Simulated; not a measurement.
**HfIr3: stress in a strained cell**

Aim: deform HfIr3 (equal xx and yy strain of +1 %) and compute stress, forces and field gradients with LAPW, PAW and all-electron datasets made for the crystal.

Program: an electronic-structure code. Level of theory: DFT LDA, scalar-relativistic. These are calculated values, not measurements.

## Step 1: The starting structure

The structure is cubic, space group Pm-3m (No. 221). The conventional cell has a = 3.926 Å, b = 3.926 Å, c = 3.926 Å, α = 90.00°, β = 90.00°, γ = 90.00°. Hf (site symmetry m-3m) is surrounded by 12 Ir at 2.78 Å. Ir (site symmetry 4/mmm) has 8 Ir at 2.78 Å and 4 Hf at 2.78 Å in its first shell of neighbours.

Structure file:

```xyz
4
Lattice="3.9260 0.0000 0.0000 0.0000 3.9260 0.0000 0.0000 0.0000 3.9260" Properties=species:S:1:pos:R:3 pbc="T T T"
Hf    0.0000    0.0000    0.0000
Ir    0.0000    1.9630    1.9630
Ir    1.9630    0.0000    1.9630
Ir    1.9630    1.9630    0.0000
```

Atoms are numbered in the order of the input: Hf1, Ir2, Ir3, Ir4.

## Step 2: The deformed structure

Space group Pm-3m before, P4/mmm after.

## Step 3: Full-potential LAPW

Input file input.yaml:

```yaml
crystal:
  lattice:
    - [3.96526, 0.0, 0.0]
    - [0.0, 3.96526, 0.0]
    - [0.0, 0.0, 3.926]
  atoms:
    - { symbol: Hf, position: [0.0, 0.0, 0.0] }
    - { symbol: Ir, position: [0.0, 0.5, 0.5] }
    - { symbol: Ir, position: [0.5, 0.0, 0.5] }
    - { symbol: Ir, position: [0.5, 0.5, 0.0] }
kpoints:
  mp_grid: { grid: [11, 11, 11] }
  band_path:
    path:
      - [0.0, 0.0, 0.0]
      - [0.0, 0.5, 0.0]
      - [0.5, 0.5, 0.0]
      - [0.0, 0.0, 0.0]
      - [0.0, 0.0, 0.5]
      - [0.0, 0.5, 0.5]
      - [0.5, 0.5, 0.5]
      - [0.0, 0.0, 0.5]
      - [0.0, 0.5, 0.0]
    npoints: 5
scf:
  occupations: { method: fermi_dirac, width: 0.05 }
hamiltonian:
  xc: lda
  pseudopotentials: { kind: all_electron, lapw: { basis_error: 0.001 } }
output:
  forces: true
  stress: true
  eigenvalues: true
```

On the command line:

```console
$ dft run input.yaml --threads 1 --pin off --max-ram 4096MiB --backend cpu --events-out ev --progress --plain --runs-dir out
```

Standard output, shortened:

```text
LAPW: plane waves up to 8.505 Å⁻¹, error target 1.0e-3 eV per atom; small_component_spin mean_spin; Hf in spheres of 1.418 Å, 42 of its electrons in bands, Dirac shells []; Ir in spheres of 1.372 Å, 41 of its electrons in bands, Dirac shells []
[...]
Pseudopotentials: kind: all_electron
Pseudopotential: Hf, LAPW, valence charge 42, Koelling and Harmon's equation, gaussian nucleus
Pseudopotential: Ir, LAPW, valence charge 41, Koelling and Harmon's equation, gaussian nucleus
Functional definition: SPW92
[...]
Crystal: 4 atoms, lattice volume = 61.730 Å³
Basis set: ecut = 275.6156382879802 eV, 619 PW (Γ), exchange–correlation at level 2
Bands: 99, of which v1, the nominal top of the filled ones, is band 83 counted from 1 (82 counted from 0)
Symmetry: 16 space group operations
Space group: P4/mmm (ITA 123), of the structure as read, at distance tolerance 4.0e-5 Å
k-points: 126 of 1331
[...]
SCF iter   1: F=—  HF=-1864272.233545 eV  |F-HF|=—  |Δ(HF+E_count)|=         —  Δρ=2.34e-2  dr2=2.53e-1  ethr=1.53e-4  ⟨swp⟩=3.0  Hψ=76577  notcnv=0
[...]
the basis was enlarged: its passes take 1.6 MiB over the memory plan, 1 of 1 planned eigensolver slots
[...]
SCF iter  13: F=-1864271.748463 eV  HF=-1864271.748463 eV  |F-HF|=1.72e-8  |Δ(HF+E_count)|=   7.05e-8  Δρ=5.03e-6  dr2=2.07e-8  ethr=1.05e-10  ⟨swp⟩=2.1  Hψ=36720  notcnv=0
[...]
NSCF: frozen V_eff on 41 k-points
SCF converged after 13 iterations
Free energy (F): -1864271.748463 eV
[...]
E sigma→0 (E₀):  -1864271.735987 eV
Entropy (-TS):   -0.024953 eV (-6.238 meV/atom)
Fermi energy:    28.261761 eV
[...]
--- Forces (eV/Å), atoms counted from 1 ---
  atom   1  Hf     0.00000000     0.00000000     0.00000000
  atom   2  Ir    -0.00000000     0.00000000     0.00000000
  atom   3  Ir    -0.00000000    -0.00000000    -0.00000000
  atom   4  Ir     0.00000000    -0.00000000    -0.00000000
[...]
--- Stress (GPa, compression-positive) ---
      -12.415972      -0.000000      -0.000000
       -0.000000     -12.415972      -0.000000
       -0.000000      -0.000000     -10.565073
  P = ⅓ Tr σ = -11.7990 GPa (-117.990 kbar)
--- Band table (eV; the first three rows and the last of 126) ---
[...]
```

Run time: 8.3 min. Hardware: 1 thread of Arm Neoverse V1, shared host; peak memory 1.7 GiB.

This run gives: pressure -11.80 GPa; no gap.

## Step 4: Frozen-core PAW

Input file input.yaml:

```yaml
crystal:
  lattice:
    - [3.96526, 0.0, 0.0]
    - [0.0, 3.96526, 0.0]
    - [0.0, 0.0, 3.926]
  atoms:
    - { symbol: Hf, position: [0.0, 0.0, 0.0] }
    - { symbol: Ir, position: [0.0, 0.5, 0.5] }
    - { symbol: Ir, position: [0.5, 0.0, 0.5] }
    - { symbol: Ir, position: [0.5, 0.5, 0.0] }
kpoints:
  mp_grid: { grid: [11, 11, 11] }
scf:
  occupations: { method: fermi_dirac, width: 0.05 }
hamiltonian:
  xc: lda
  pseudopotentials: { kind: paw }
output:
  forces: true
  stress: true
  eigenvalues: true
  efg: { contact_densities: true }
```

On the command line:

```console
$ dft run input.yaml --threads 1 --pin off --max-ram 4096MiB --backend cpu --events-out ev --progress --plain --runs-dir out
```

Standard output, shortened:

```text
Hf, Ir: output.efg is read without spin–orbit coupling, which moves field gradients at and beside such atoms by some per cent and up to a factor of two; PAW files take it under magnetization.noncollinear and magnetization.spin_orbit
[...]
Pseudopotentials: kind: paw
Pseudopotential: Hf, paw, valence charge 26, recommended cutoff 420 eV (normal)
Pseudopotential: Ir, paw, valence charge 17, recommended cutoff 420 eV (normal)
[... 1 set-up line as earlier in the session ...]
[...]
Crystal: 4 atoms, lattice volume = 61.730 Å³
Basis set: ecut = 420 eV, 1213 PW (Γ)
Bands: 47, of which v1, the nominal top of the filled ones, is band 39 counted from 1 (38 counted from 0)
[... 2 set-up lines as earlier in the session ...]
k-points: 126 of 1331
[...]
--- Stress (GPa, compression-positive) ---
      -12.457836      -0.000000      -0.000000
       -0.000000     -12.457836      -0.000000
       -0.000000      -0.000000     -10.608628
  P = ⅓ Tr σ = -11.8414 GPa (-118.414 kbar)
--- PAW observables at the nuclei: V_zz in 10²¹ V/m², potentials from the cell's mean, atoms counted from 1 ---
  atom   1  Hf V_zz =    +0.017206   η = 0.0000   by run symmetry: allowed
            electrostatic potential = -14192.897831 V   contact ρ = 7500247.786686 e/Å³
  atom   2  Ir V_zz =    -0.993596   η = 0.3889   by run symmetry: allowed
            electrostatic potential = -15795.869481 V   contact ρ = 11123800.251905 e/Å³
  atom   3  Ir V_zz =    -0.993596   η = 0.3889   by run symmetry: allowed
            electrostatic potential = -15795.869481 V   contact ρ = 11123800.251905 e/Å³
  atom   4  Ir V_zz =    +0.400105   η = 0.0000   by run symmetry: allowed
            electrostatic potential = -15795.862509 V   contact ρ = 11123799.459748 e/Å³
--- Band table (eV; the first three rows and the last of 126) ---
[...]
```

Wall time 27 s (1 thread of Arm Neoverse V1, shared host); peak memory 0.57 GiB.

In short: pressure -11.84 GPa; no gap; Vzz Hf1 0.02 (η = 0.00), Ir2 -0.99 (η = 0.39), Ir4 0.40 (η = 0.00) (10²¹ V/m²).

## Step 5: Datasets made for this crystal

input.yaml, as its differences from that of step 4:

```diff
@@ -16,3 +16,3 @@
   xc: lda
-  pseudopotentials: { kind: paw }
+  pseudopotentials: { kind: all_electron, datasets: crystal }
 output:
```

On the command line:

```console
$ dft run input.yaml --threads 1 --pin off --max-ram 4096MiB --backend cpu --events-out ev --progress --plain --runs-dir out
```

Standard output, shortened:

```text
[...]
band count auto-derived: 48 (N_el = 77.0; filled up to band 39; 47 by the electrons, moments and atoms)
Hf, Ir: output.efg is read without spin–orbit coupling, which moves field gradients at and beside such atoms by some per cent and up to a factor of two; PAW files take it under magnetization.noncollinear and magnetization.spin_orbit
[...]
[... 1 set-up line as earlier in the session ...]
Pseudopotential: Hf, paw, valence charge 26, recommended cutoff 400 eV (normal), Koelling and Harmon's equation, gaussian nucleus
Pseudopotential: Ir, paw, valence charge 17, recommended cutoff 400 eV (normal), Koelling and Harmon's equation, gaussian nucleus
[... 1 set-up line as earlier in the session ...]
[...]
Crystal: 4 atoms, lattice volume = 61.730 Å³
Basis set: ecut = 400 eV, 1141 PW (Γ)
Bands: 48, of which v1, the nominal top of the filled ones, is band 39 counted from 1 (38 counted from 0)
[...]
--- Stress (GPa, compression-positive) ---
      -12.415573      -0.000000      -0.000000
       -0.000000     -12.415573      -0.000000
       -0.000000      -0.000000     -10.564633
  P = ⅓ Tr σ = -11.7986 GPa (-117.986 kbar)
--- PAW observables at the nuclei: V_zz in 10²¹ V/m², potentials from the cell's mean, atoms counted from 1 ---
  atom   1  Hf V_zz =    +0.003118   η = 0.0000   by run symmetry: allowed
            electrostatic potential = -14186.971255 V   contact ρ = 7496595.473098 e/Å³
  atom   2  Ir V_zz =    -0.935277   η = 0.3985   by run symmetry: allowed
            electrostatic potential = -15789.466080 V   contact ρ = 11117223.695824 e/Å³
  atom   3  Ir V_zz =    -0.935277   η = 0.3985   by run symmetry: allowed
            electrostatic potential = -15789.466085 V   contact ρ = 11117223.695897 e/Å³
  atom   4  Ir V_zz =    +0.471352   η = 0.0000   by run symmetry: allowed
            electrostatic potential = -15789.461165 V   contact ρ = 11117222.921581 e/Å³
--- Band table (eV; the first three rows and the last of 126) ---
[...]
```

It took 2.4 min on 1 thread of Arm Neoverse V1, shared host; peak memory 1.6 GiB.

Read from it: pressure -11.80 GPa; no gap; Vzz Hf1 0 (by symmetry or below 0.004), Ir2 -0.94 (η = 0.40), Ir4 0.47 (η = 0.00) (10²¹ V/m²).

## Step 6: Stress and forces compared

Stress (GPa, compression positive):

```
          method      xx      yy      zz    yz    xz    xy
            LAPW  -12.42  -12.42  -10.57  0.00  0.00  0.00
             PAW  -12.46  -12.46  -10.61  0.00  0.00  0.00
crystal datasets  -12.42  -12.42  -10.56  0.00  0.00  0.00
```

| method | pressure (GPa) | Vzz Hf1 (10²¹ V/m²) | Vzz Ir2 (10²¹ V/m²) | Vzz Ir4 (10²¹ V/m²) | SCF cycles, by the record's count |
| --- | --- | --- | --- | --- | --- |
| LAPW | -11.80 | – | – | – | 13 |
| PAW | -11.84 | 0.02 | -0.99 | 0.40 | 7 |
| crystal datasets | -11.80 | 0.00 | -0.94 | 0.47 | 11 |

## Step 7: Summary of results

| quantity | value |
| --- | --- |
| pressure | LAPW -11.80, PAW -11.84, crystal datasets -11.80 GPa |
| largest shear or deviatoric stress (LAPW) | 1.23 GPa |

In words: The largest part of the stress beyond the pressure is 1.23 GPa in size, in the zz component; the atoms are carried along and not relaxed. No run of the undeformed cell stands beside it, so pressure and stress hold what the given cell had before the change, as far as its symmetry allows. PAW: stress within 0.05 GPa of LAPW. Crystal datasets: stress within 0.01 GPa of LAPW. Spin-orbit coupling is left out, though the cell holds Ir; in elements this heavy it can shift bands and gaps by tenths of an eV.
